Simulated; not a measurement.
# CCl3: short molecular dynamics

Aim: for CCl3, follow short trajectories in a supercell.

Method: DFT PBE+D3(BJ), scalar-relativistic, plane waves, PAW.

## 1. The starting structure

Symmetry: Fmm2, No. 42, orthorhombic system. The conventional cell has a = 10.807 Å, b = 11.299 Å, c = 8.243 Å, α = 90.00°, β = 90.00°, γ = 90.00°. Around C (site symmetry m) lie 1 C at 1.36 Å. Around Cl (site symmetry 1) lie 1 C at 1.71 Å. Around Cl (site symmetry mm2) lie 1 Cl at 2.02 Å.

As a file:

```xyz
8
Lattice="0.0000 5.6496 4.1216 5.4037 0.0000 4.1216 5.4037 5.6496 0.0000" Properties=species:S:1:pos:R:3 pbc="T T T"
C     5.4037   10.6169    4.3392
C     5.4037    0.6823    4.3392
Cl    3.9559    4.0592    0.1922
Cl    6.8516    9.7089    4.3138
Cl    5.4037    5.6496    3.1624
Cl    1.4478    1.5904    0.1922
Cl    9.3597    7.2400    4.3138
Cl    5.4037    5.6496    5.1794
```

Source of the structure: the Materials Project (structure only).

## 2. Probe: one point at the start

input.yaml reads:

```yaml
crystal:
  lattice:
    - [0.0, 5.649633, 4.121627]
    - [5.403747, 0.0, 4.121627]
    - [5.403747, 5.649633, 0.0]
  atoms:
    - { symbol: C, position: [0.966009, 0.086786, 0.913214] }
    - { symbol: C, position: [0.086786, 0.966009, 0.033991] }
    - { symbol: Cl, position: [0.016525, 0.030099, 0.701971] }
    - { symbol: Cl, position: [0.748595, 0.298029, 0.969901] }
    - { symbol: Cl, position: [0.383636, 0.383636, 0.616364] }
    - { symbol: Cl, position: [0.030099, 0.016525, 0.251405] }
    - { symbol: Cl, position: [0.298029, 0.748595, 0.983475] }
    - { symbol: Cl, position: [0.628321, 0.628321, 0.371679] }
basis:
  ecutwfc: 420
kpoints:
  mp_grid: { grid: [4, 4, 4] }
hamiltonian:
  xc: pbe
  dispersion: d3bj
scf:
  occupations: { method: gaussian, width: 0.1 }
output:
  forces: true
  stress: true
  eigenvalues: true
```

Launch:

```sh
> dft run input.yaml --threads 4 --pin off --max-ram 5120MiB --backend cpu --events-out ev --progress --plain --runs-dir out
```

Standard output, shortened:

```text
[...]
SCF converged after 8 iterations
Free energy (F): -6979.735834 eV
[...]
E sigma→0 (E₀):  -6979.735834 eV
Fermi energy:    0.649993 eV
[...]
--- Forces (eV/Å), atoms counted from 1 ---
  atom   1  C      0.00000000     0.02442829    -0.02119250
  atom   2  C     -0.00000000    -0.02442829    -0.02119250
  atom   3  Cl    -0.10725424     0.00444928    -0.00321319
  atom   4  Cl     0.10725424     0.00444928    -0.00321319
  atom   5  Cl     0.00000000     0.00000000    -0.12974187
  atom   6  Cl     0.10725424    -0.00444928    -0.00321319
  atom   7  Cl    -0.10725424    -0.00444928    -0.00321319
  atom   8  Cl    -0.00000000     0.00000000     0.18497853
[...]
--- Stress (GPa, compression-positive) ---
       -0.010828      -0.000000       0.000000
       -0.000000      -0.323701      -0.000000
        0.000000      -0.000000      -0.114569
  P = ⅓ Tr σ = -0.1497 GPa (-1.497 kbar)
--- Band table (eV; the first three rows and the last of 18) ---
[...]
```

Run time: 1.4 s. Hardware: 4 threads of an x86-64 CPU, shared host; peak memory 0.59 GiB.

No relaxation comes first: the listed cell is the starting point.

## 3. Reference: the perfect supercell

input.yaml reads:

```yaml
crystal:
  lattice:
    - [5.403747, 5.649633, 0.0]
    - [5.403747, -5.649633, 0.0]
    - [0.0, 0.0, -8.243254]
  atoms:
    - { symbol: C, position: [0.9396115, 0.0603885, 0.9736025] }
    - { symbol: C, position: [0.4396115, 0.5603885, 0.4736025] }
    - { symbol: C, position: [0.0603885, 0.9396115, 0.9736025] }
    - { symbol: C, position: [0.5603885, 0.4396115, 0.4736025] }
    - { symbol: Cl, position: [0.225283, 0.506787, 0.476688] }
    - { symbol: Cl, position: [0.725283, 0.006787, 0.976688] }
    - { symbol: Cl, position: [0.993213, 0.274717, 0.976688] }
    - { symbol: Cl, position: [0.493213, 0.774717, 0.476688] }
    - { symbol: Cl, position: [0.5, 0.5, 0.116364] }
    - { symbol: Cl, position: [0.0, 0.0, 0.616364] }
    - { symbol: Cl, position: [0.774717, 0.493213, 0.476688] }
    - { symbol: Cl, position: [0.274717, 0.993213, 0.976688] }
    - { symbol: Cl, position: [0.006787, 0.725283, 0.976688] }
    - { symbol: Cl, position: [0.506787, 0.225283, 0.476688] }
    - { symbol: Cl, position: [0.5, 0.5, 0.871679] }
    - { symbol: Cl, position: [0.0, 0.0, 0.371679] }
  symmetry: { detect: false }
basis:
  ecutwfc: 420
kpoints:
  mp_grid: { grid: [2, 2, 2], shift: [0.5, 0.5, 0.5] }
hamiltonian:
  xc: pbe
  dispersion: d3bj
scf:
  occupations: { method: gaussian, width: 0.1 }
output:
  forces: true
  stress: true
  eigenvalues: true
```

Launch:

```sh
> dft run input.yaml --threads 4 --pin off --max-ram 5120MiB --backend cpu --events-out ev --progress --plain --runs-dir out
```

Standard output, shortened:

```text
Warning: RAYON_NUM_THREADS=4 ignored (pool sized by the plan → 4); use --threads N
[...]
Pseudopotentials: kind: paw
Pseudopotential: C, paw, valence charge 4, recommended cutoff 420 eV (normal), C.paw
Pseudopotential: Cl, paw, valence charge 7, recommended cutoff 420 eV (normal), Cl.paw
Functional definition: PBE
[...]
Crystal: 16 atoms, lattice volume = 503.320 Å³
Basis set: ecut = 420 eV, 9779 PW (Γ), exchange–correlation on 108×108×120 points (8 copies of the dense FFT grid, shifted against one another)
Bands: 66, of which v1, the nominal top of the filled ones, is band 50 counted from 1 (49 counted from 0)
Symmetry: 1 space group operations
k-points: 4 of 8 (time reversal used)
[...]
SCF iter   1: F=—  HF=-13959.535468 eV  |F-HF|=—  |Δ(HF+E_count)|=         —  Δρ=3.52e-3  dr2=1.12e-1  ethr=1.77e-3  ⟨swp⟩=6.5  Hψ=1159  notcnv=0  defer=4
[...]
SCF iter   8: F=-13959.491553 eV  HF=-13959.491553 eV  |F-HF|=2.19e-9  |Δ(HF+E_count)|=   4.03e-8  Δρ=3.01e-6  dr2=6.83e-8  ethr=1.00e-10  ⟨swp⟩=7.0  Hψ=1038  notcnv=0
[...]
SCF converged after 8 iterations
Free energy (F): -13959.491553 eV
[...]
E sigma→0 (E₀):  -13959.491553 eV
Fermi energy:    0.734318 eV
[...]
--- Forces (eV/Å), atoms counted from 1 ---
  atom   1  C      0.00000050     0.00142619    -0.02831509
  atom   2  C      0.00000116     0.00140596    -0.02831461
  atom   3  C      0.00000054    -0.00159614    -0.02832185
  atom   4  C      0.00000086    -0.00161589    -0.02832284
  atom   5  Cl    -0.11154384     0.00343610    -0.00112117
  atom   6  Cl    -0.11154719     0.00343399    -0.00112117
  atom   7  Cl     0.11154713     0.00343413    -0.00112113
  atom   8  Cl     0.11154282     0.00343673    -0.00112113
[...]
--- Stress (GPa, compression-positive) ---
       -0.024405       0.000000      -0.000000
        0.000000      -0.320290      -0.000002
       -0.000000      -0.000002      -0.140813
  P = ⅓ Tr σ = -0.1618 GPa (-1.618 kbar)
--- Band table (eV) ---
[...]
```

It took 1.6 s on 4 threads of an x86-64 CPU, shared host; peak memory 0.89 GiB.

## 4. A trajectory at 1200 K

74 steps of 2 fs with a Langevin thermostat, velocities drawn for 1200 K, at 1.04 times the reference volume.

Changes to input.yaml since step 3:

```diff
@@ -2,5 +2,5 @@
   lattice:
-    - [5.403747, 5.649633, 0.0]
-    - [5.403747, -5.649633, 0.0]
-    - [0.0, 0.0, -8.243254]
+    - [5.4748570889, 5.7239788021, 0.0]
+    - [5.4748570889, -5.7239788021, 0.0]
+    - [0.0, 0.0, -8.3517303082]
   atoms:
@@ -22,3 +22,2 @@
     - { symbol: Cl, position: [0.0, 0.0, 0.371679] }
-  symmetry: { detect: false }
 basis:
@@ -31,3 +30,5 @@
 scf:
-  occupations: { method: gaussian, width: 0.1 }
+  occupations: { method: fermi_dirac, width: 0.1034 }
+  lower_state_search: "off"
+  convergence: { dr2_threshold: 1.0e-07 }
 output:
@@ -35,2 +36,9 @@
   stress: true
-  eigenvalues: true
+md:
+  timestep: 2.0
+  n_steps: 74
+  ensemble: nvt_langevin
+  temperature: 1200.0
+  initial_velocities: maxwell_boltzmann
+  seed: 23506
+  friction: 0.05
```

Launch:

```sh
> dft run input.yaml --threads 4 --pin off --max-ram 5120MiB --backend cpu --events-out ev --progress --plain --runs-dir out
```

Standard output, shortened:

```text
Warning: md: disabling space-group detection — thermal motion breaks the input geometry's symmetry, so no spatial operation reduces the k-mesh or symmetrises the density; time reversal is kept, so that k and −k are solved as one point where they differ and the mesh holds both, and exact [...]
Warning: output.stress: scf.convergence.dr2_threshold = 1e-7 eV (the SCF's general default) is looser than the 1.6e-9 eV advised for a printed stress (1e-10 eV for each atom of the cell: 16). What an SCF threshold leaves in a stress goes as its square root, and in the free energy as the [...]
Warning: RAYON_NUM_THREADS=4 ignored (pool sized by the plan → 4); use --threads N
[...]
[... 4 set-up lines as earlier in the session ...]
[...]
Crystal: 16 atoms, lattice volume = 523.452 Å³
Basis set: ecut = 420 eV, 10215 PW (Γ), exchange–correlation on 108×108×120 points (8 copies of the dense FFT grid, shifted against one another)
Bands: 66, of which v1, the nominal top of the filled ones, is band 50 counted from 1 (49 counted from 0)
[... 1 set-up line as earlier in the session ...]
k-points: 4 of 8 (time reversal used)
[...]
SCF iter   1: F=—  HF=-13959.419760 eV  |F-HF|=—  |Δ(HF+E_count)|=         —  Δρ=3.37e-3  dr2=1.05e-1  ethr=1.77e-3  ⟨swp⟩=7.0  Hψ=1158  notcnv=0  defer=4
[...]
md step     0: t =     0.00 fs  T =  1125.0 K  F+E_penalty+E_count = -13959.38007382 eV  E_kin = 2.326680 eV  P_inst = -1.0930 GPa  (9 SCF iters)
[...]
md step     3: t =     6.00 fs  T =   877.0 K  F+E_penalty+E_count = -13959.10382865 eV  E_kin = 1.813754 eV  P_inst = -0.7714 GPa  (8 SCF iters, 3 dispersion substeps)
[...]
md step     6: t =    12.00 fs  T =   806.6 K  F+E_penalty+E_count = -13958.61900372 eV  E_kin = 1.668171 eV  P_inst = -0.6335 GPa  (7 SCF iters, 3 dispersion substeps)
[...]
md step     9: t =    18.00 fs  T =   857.5 K  F+E_penalty+E_count = -13958.37796332 eV  E_kin = 1.773507 eV  P_inst = -0.4614 GPa  (7 SCF iters, 3 dispersion substeps)
[...]
md step    12: t =    24.00 fs  T =   862.2 K  F+E_penalty+E_count = -13958.00027187 eV  E_kin = 1.783160 eV  P_inst = -0.1628 GPa  (7 SCF iters, 3 dispersion substeps)
md step    13: t =    26.00 fs  T =  1154.1 K  F+E_penalty+E_count = -13958.06029907 eV  E_kin = 2.386867 eV  P_inst = -0.0955 GPa  (7 SCF iters, 3 dispersion substeps)
```

## 5. The output, continued: dynamics (nvt_langevin) at 1200 K, volume x 1.04

Output, continued, shortened:

```text
md step    14: t =    28.00 fs  T =  1239.1 K  F+E_penalty+E_count = -13958.20989266 eV  E_kin = 2.562687 eV  P_inst = -0.2474 GPa  (8 SCF iters, 3 dispersion substeps)
[...]
md step    29: t =    58.00 fs  T =   925.0 K  F+E_penalty+E_count = -13958.25281878 eV  E_kin = 1.913000 eV  P_inst = 0.4574 GPa  (7 SCF iters, 3 dispersion substeps)
[...]
md step    44: t =    88.00 fs  T =  1319.9 K  F+E_penalty+E_count = -13957.25010595 eV  E_kin = 2.729835 eV  P_inst = -1.2694 GPa  (7 SCF iters, 3 dispersion substeps)
[...]
md step    59: t =   118.00 fs  T =  1073.8 K  F+E_penalty+E_count = -13957.87761927 eV  E_kin = 2.220856 eV  P_inst = -1.2255 GPa  (7 SCF iters, 3 dispersion substeps)
[...]
md step    73: t =   146.00 fs  T =  1212.9 K  F+E_penalty+E_count = -13957.88817618 eV  E_kin = 2.508427 eV  P_inst = 0.9689 GPa  (7 SCF iters, 3 dispersion substeps)
[...]
SCF converged after 9 iterations
Free energy (F): -13957.842632 eV
[...]
E sigma→0 (E₀):  -13957.842582 eV
Entropy (-TS):   -0.000100 eV (-0.006 meV/atom)
Fermi energy:    0.770837 eV
[...]
--- Forces (eV/Å), atoms counted from 1 ---
  atom   1  C      1.08061100    -2.03851272     1.08440554
  atom   2  C     -2.07311983     2.64232070    -0.83959958
  atom   3  C     -1.42460943    -2.31448183    -0.49570017
  atom   4  C      0.41064419    -1.42456352    -0.97257404
  atom   5  Cl     1.37290637     1.03243977     0.23104597
  atom   6  Cl     0.67147307    -0.22675727    -0.26080204
  atom   7  Cl    -1.04009825     1.36072389    -0.48507826
  atom   8  Cl     1.37762584    -1.92994875     0.28643907
[...]
--- Stress (GPa, compression-positive) ---
       -1.229055      -1.255773      -0.122180
       -1.255773      -0.347411      -0.016062
       -0.122180      -0.016062       2.082860
  P = ⅓ Tr σ = 0.1688 GPa (1.688 kbar)
--- MD trajectory: 74 steps, t = 0.0 → 148.0 fs ---
  final state: T = 1270.8 K   F+E_penalty+E_count = -13957.84263217 eV   E_kin = 2.628209 eV
```

It took 1.8 min on 4 threads of an x86-64 CPU, shared host; peak memory 1 GiB.

## 6. Traces and frames

Every 4 steps (energy changes from step 0; pressure with its kinetic part):

| time (fs) | T (K) | potential (meV/atom) | pressure (GPa) |
| --- | --- | --- | --- |
| 0.0 | 1125 | 0.0 | -1.1 |
| 8.0 | 831 | 25.7 | -0.7 |
| 16.0 | 923 | 60.4 | -0.4 |
| 24.0 | 862 | 86.2 | -0.2 |
| 32.0 | 1685 | 72.7 | -0.2 |
| 40.0 | 1040 | 62.5 | 0.4 |
| 48.0 | 1270 | 69.5 | 1.0 |
| 56.0 | 1046 | 61.2 | 0.5 |
| 64.0 | 1164 | 73.9 | 0.0 |
| 72.0 | 1247 | 59.3 | -0.7 |
| 80.0 | 1160 | 134.2 | -0.3 |
| 88.0 | 1320 | 133.1 | -1.3 |
| 96.0 | 1169 | 117.9 | -2.5 |
| 104.0 | 1495 | 132.0 | -2.1 |
| 112.0 | 1325 | 124.1 | -1.4 |
| 120.0 | 1185 | 90.5 | -0.9 |
| 128.0 | 1102 | 67.7 | 0.1 |
| 136.0 | 1560 | 98.9 | 1.2 |
| 144.0 | 983 | 96.2 | 1.2 |

Positions and forces at chosen times:

```xyz
16
Lattice="5.475 5.724 0.000 5.475 -5.724 0.000 0.000 0.000 -8.352" Properties=species:S:1:pos:R:3:forces:R:3 pbc="T T T" time_fs=98.0 T_K=1373
C     5.503    4.938   -8.014   -1.063    1.844   -0.935
C     5.262   -0.408   -3.777    1.704    1.525   -1.553
C     5.411   -5.080   -8.125    0.527   -1.987   -0.419
C     5.356    1.042   -4.046   -4.499   -3.591    1.832
Cl    4.037   -1.617   -3.966    0.109    1.461    0.330
Cl    4.013    3.957   -8.325    1.468    0.833    0.767
Cl    6.986    4.070   -7.904   -0.574    0.412   -0.162
Cl    6.879   -1.198   -3.881   -0.938    0.331    0.197
Cl    5.510    0.604   -1.129   -0.110   -0.912    1.414
Cl    0.465   -0.338   -4.914   -0.572    0.214    1.223
Cl    6.748    1.797   -4.028    3.240    1.732   -0.433
Cl    6.909   -4.140   -8.570   -1.970   -0.862    0.910
Cl    3.806   -4.339   -8.052    1.666   -0.237   -0.165
Cl    3.953    2.146   -3.771    0.522   -1.248   -0.612
Cl    5.604   -0.070   -7.409   -0.017    0.610   -1.167
Cl   -0.198   -0.158   -2.903    0.507   -0.126   -1.228
16
Lattice="5.475 5.724 0.000 5.475 -5.724 0.000 0.000 0.000 -8.352" Properties=species:S:1:pos:R:3:forces:R:3 pbc="T T T" time_fs=148.0 T_K=1271
C     5.542    4.990   -8.457    1.081   -2.039    1.084
C     5.438   -0.459   -3.659   -2.073    2.642   -0.840
C     5.539   -5.117   -8.202   -1.425   -2.314   -0.496
C     5.317    0.953   -3.754    0.411   -1.425   -0.973
Cl    4.034   -1.556   -3.681    1.373    1.032    0.231
Cl    4.083    4.035   -8.310    0.671   -0.227   -0.261
Cl    7.004    3.918   -8.364   -1.040    1.361   -0.485
Cl    6.984   -0.988   -3.777    1.378   -1.930    0.286
Cl    5.376    0.728   -1.067   -0.178    0.302   -1.683
Cl    0.321   -0.102   -4.813    0.456    0.006   -1.185
Cl    6.804    1.876   -4.105   -1.147   -0.105    0.368
Cl    6.865   -4.167   -8.439    0.691    1.065    0.137
Cl    3.920   -4.658   -7.854   -0.051    2.235    0.208
Cl    3.851    1.761   -4.093    0.006   -0.075    0.275
Cl    5.584    0.102   -7.605    0.228   -0.523    2.324
Cl   -0.456   -0.099   -3.021   -0.381   -0.006    1.007
```

Pair distribution functions g(r) over the second half, up to half the cell's height:

| r (Å) | C-C | C-Cl | Cl-Cl |
| --- | --- | --- | --- |
| 1.15 | 0.0 | 0.0 | 0.0 |
| 1.25 | 5.3 | 0.0 | 0.0 |
| 1.35 | 33.1 | 0.0 | 0.0 |
| 1.45 | 16.9 | 0.0 | 0.0 |
| 1.55 | 0.0 | 0.9 | 0.0 |
| 1.65 | 0.0 | 5.7 | 0.0 |
| 1.75 | 0.0 | 10.6 | 0.0 |
| 1.85 | 0.0 | 5.1 | 0.1 |
| 1.95 | 0.0 | 0.5 | 0.9 |
| 2.05 | 0.0 | 0.0 | 0.7 |
| 2.15 | 0.0 | 0.0 | 0.7 |
| 2.25 | 0.0 | 0.0 | 0.3 |
| 2.35 | 0.0 | 0.0 | 0.0 |
| 2.45 | 0.0 | 0.2 | 0.0 |
| 2.55 | 0.0 | 0.8 | 0.0 |
| 2.65 | 0.0 | 2.8 | 0.0 |
| 2.75 | 0.0 | 3.4 | 0.4 |
| 2.85 | 0.0 | 3.1 | 0.9 |
| 2.95 | 0.0 | 1.1 | 1.3 |
| 3.05 | 0.0 | 0.1 | 0.7 |
| 3.15 | 0.0 | 0.7 | 0.3 |
| 3.25 | 0.0 | 1.1 | 0.5 |
| 3.35 | 0.0 | 0.6 | 0.7 |
| 3.45 | 0.0 | 0.6 | 0.9 |
| 3.55 | 0.0 | 0.5 | 1.9 |
| 3.65 | 0.0 | 0.5 | 1.1 |
| 3.75 | 0.0 | 0.1 | 1.3 |
| 3.85 | 0.0 | 0.1 | 1.6 |

## 7. A check of the last frame with more k-points

input.yaml reads:

```yaml
crystal:
  lattice:
    - [5.4748570889, 5.7239788021, 0.0]
    - [5.4748570889, -5.7239788021, 0.0]
    - [0.0, 0.0, -8.3517303082]
  atoms:
    - { symbol: C, position: [0.9419729903, 0.0702678, 0.0125472826] }
    - { symbol: C, position: [0.4565185448, 0.5367853779, 0.4380650818] }
    - { symbol: C, position: [0.0588708552, 0.9528396695, 0.9820661296] }
    - { symbol: C, position: [0.5687954283, 0.402307222, 0.4494931693] }
    - { symbol: Cl, position: [0.2324926762, 0.5043917691, 0.440771523] }
    - { symbol: Cl, position: [0.7254019129, 0.0203881417, 0.9949788676] }
    - { symbol: Cl, position: [0.9818558077, 0.2973771408, 0.0014986925] }
    - { symbol: Cl, position: [0.5515145699, 0.7240548369, 0.4522086234] }
    - { symbol: Cl, position: [0.5546019445, 0.4273439916, 0.12770455] }
    - { symbol: Cl, position: [0.0203783832, 0.0381784362, 0.5762935377] }
    - { symbol: Cl, position: [0.7852440499, 0.457496922, 0.4915029478] }
    - { symbol: Cl, position: [0.2630170774, 0.9909254026, 0.0104615708] }
    - { symbol: Cl, position: [0.9511099206, 0.7649050738, 0.9404309083] }
    - { symbol: Cl, position: [0.505550579, 0.1979354306, 0.4900877297] }
    - { symbol: Cl, position: [0.518904249, 0.5011119322, 0.9105895776] }
    - { symbol: Cl, position: [0.9497378635, 0.966958592, 0.3617207398] }
basis:
  ecutwfc: 420
kpoints:
  mp_grid: { grid: [4, 4, 4] }
hamiltonian:
  xc: pbe
  dispersion: d3bj
scf:
  occupations: { method: fermi_dirac, width: 0.1034 }
output:
  forces: true
  stress: true
  eigenvalues: true
  populations: true
```

Launch:

```sh
> dft run input.yaml --threads 4 --pin off --max-ram 5120MiB --backend cpu --events-out ev --progress --plain --runs-dir out
```

Standard output, shortened:

```text
Warning: RAYON_NUM_THREADS=4 ignored (pool sized by the plan → 4); use --threads N
[...]
[... 4 set-up lines as earlier in the session ...]
[...]
Crystal: 16 atoms, lattice volume = 523.452 Å³
Basis set: ecut = 420 eV, 10215 PW (Γ), exchange–correlation on 108×108×120 points (8 copies of the dense FFT grid, shifted against one another)
Bands: 66, of which v1, the nominal top of the filled ones, is band 50 counted from 1 (49 counted from 0)
[... 1 set-up line as earlier in the session ...]
Space group: P1 (ITA 1), of the structure as read, at distance tolerance 8.1e-5 Å
k-points: 36 of 64 (time reversal used)
[...]
  atom   4  C      0.41180373    -1.42466145    -0.97235238
  atom   5  Cl     1.37630700     1.03368604     0.23283537
  atom   6  Cl     0.67505416    -0.22473950    -0.26013861
  atom   7  Cl    -1.04213382     1.36216919    -0.48714620
  atom   8  Cl     1.37541135    -1.92885473     0.28614757
[...]
--- Stress (GPa, compression-positive) ---
       -1.227774      -1.256215      -0.119589
       -1.256215      -0.345773      -0.015829
       -0.119589      -0.015829       2.096393
  P = ⅓ Tr σ = 0.1743 GPa (1.743 kbar)
--- Band table (eV; the first three rows and the last of 36) ---
[...]
--- Löwdin populations: 16 sites ---
  site symbol       q [e]
     0      C      3.9761
     1      C      3.9691
     2      C      3.9984
     3      C      4.0087
     4     Cl      6.9338
     5     Cl      6.9423
     6     Cl      6.9824
     7     Cl      6.8273
     8     Cl      6.9509
     9     Cl      6.9558
    10     Cl      6.9647
    11     Cl      6.8410
    12     Cl      6.9157
    13     Cl      6.8988
    14     Cl      6.9933
    15     Cl      6.9480
  spilling = 0.008939 (of n_electrons = 100.000000)
```

It took 16 s on 4 threads of an x86-64 CPU, shared host; peak memory 1.6 GiB.

By site:

| atom | Löwdin electrons |
| --- | --- |
| C1 | 3.98 |
| C2 | 3.97 |
| C3 | 4.00 |
| C4 | 4.01 |
| Cl5 | 6.93 |
| Cl6 | 6.94 |
| Cl7 | 6.98 |
| Cl8 | 6.83 |
| Cl9 | 6.95 |
| Cl10 | 6.96 |
| Cl11 | 6.96 |
| Cl12 | 6.84 |
| Cl13 | 6.92 |
| Cl14 | 6.90 |
| Cl15 | 6.99 |
| Cl16 | 6.95 |

The Löwdin counts miss 0.89 of the 100 electrons, which the atomic orbitals do not span, so they are no charges.

Against the trajectory's mesh the free energy moves by +0.4 meV/atom and the forces by up to 0.011 eV/Å.

## 8. Outcome

| quantity | value |
| --- | --- |
| mean temperature, second half (1200 K run) | 1251 K, spread 150 K |
| mean pressure, second half (1200 K run) | -0.7 GPa |
| mean potential energy above the perfect cell (1200 K run) | 115 meV/atom |
| mean square move, first to last frame (1200 K run) | C 0.09, Cl 0.20 Å² |

Over the second half of the 1200 K run the temperature averages 1251 K, with a standard deviation of 150 K. The coarse mesh of the trajectory leaves force errors of up to 0.01 eV/Å. Runs this short are not equilibrated, so the means are rough.
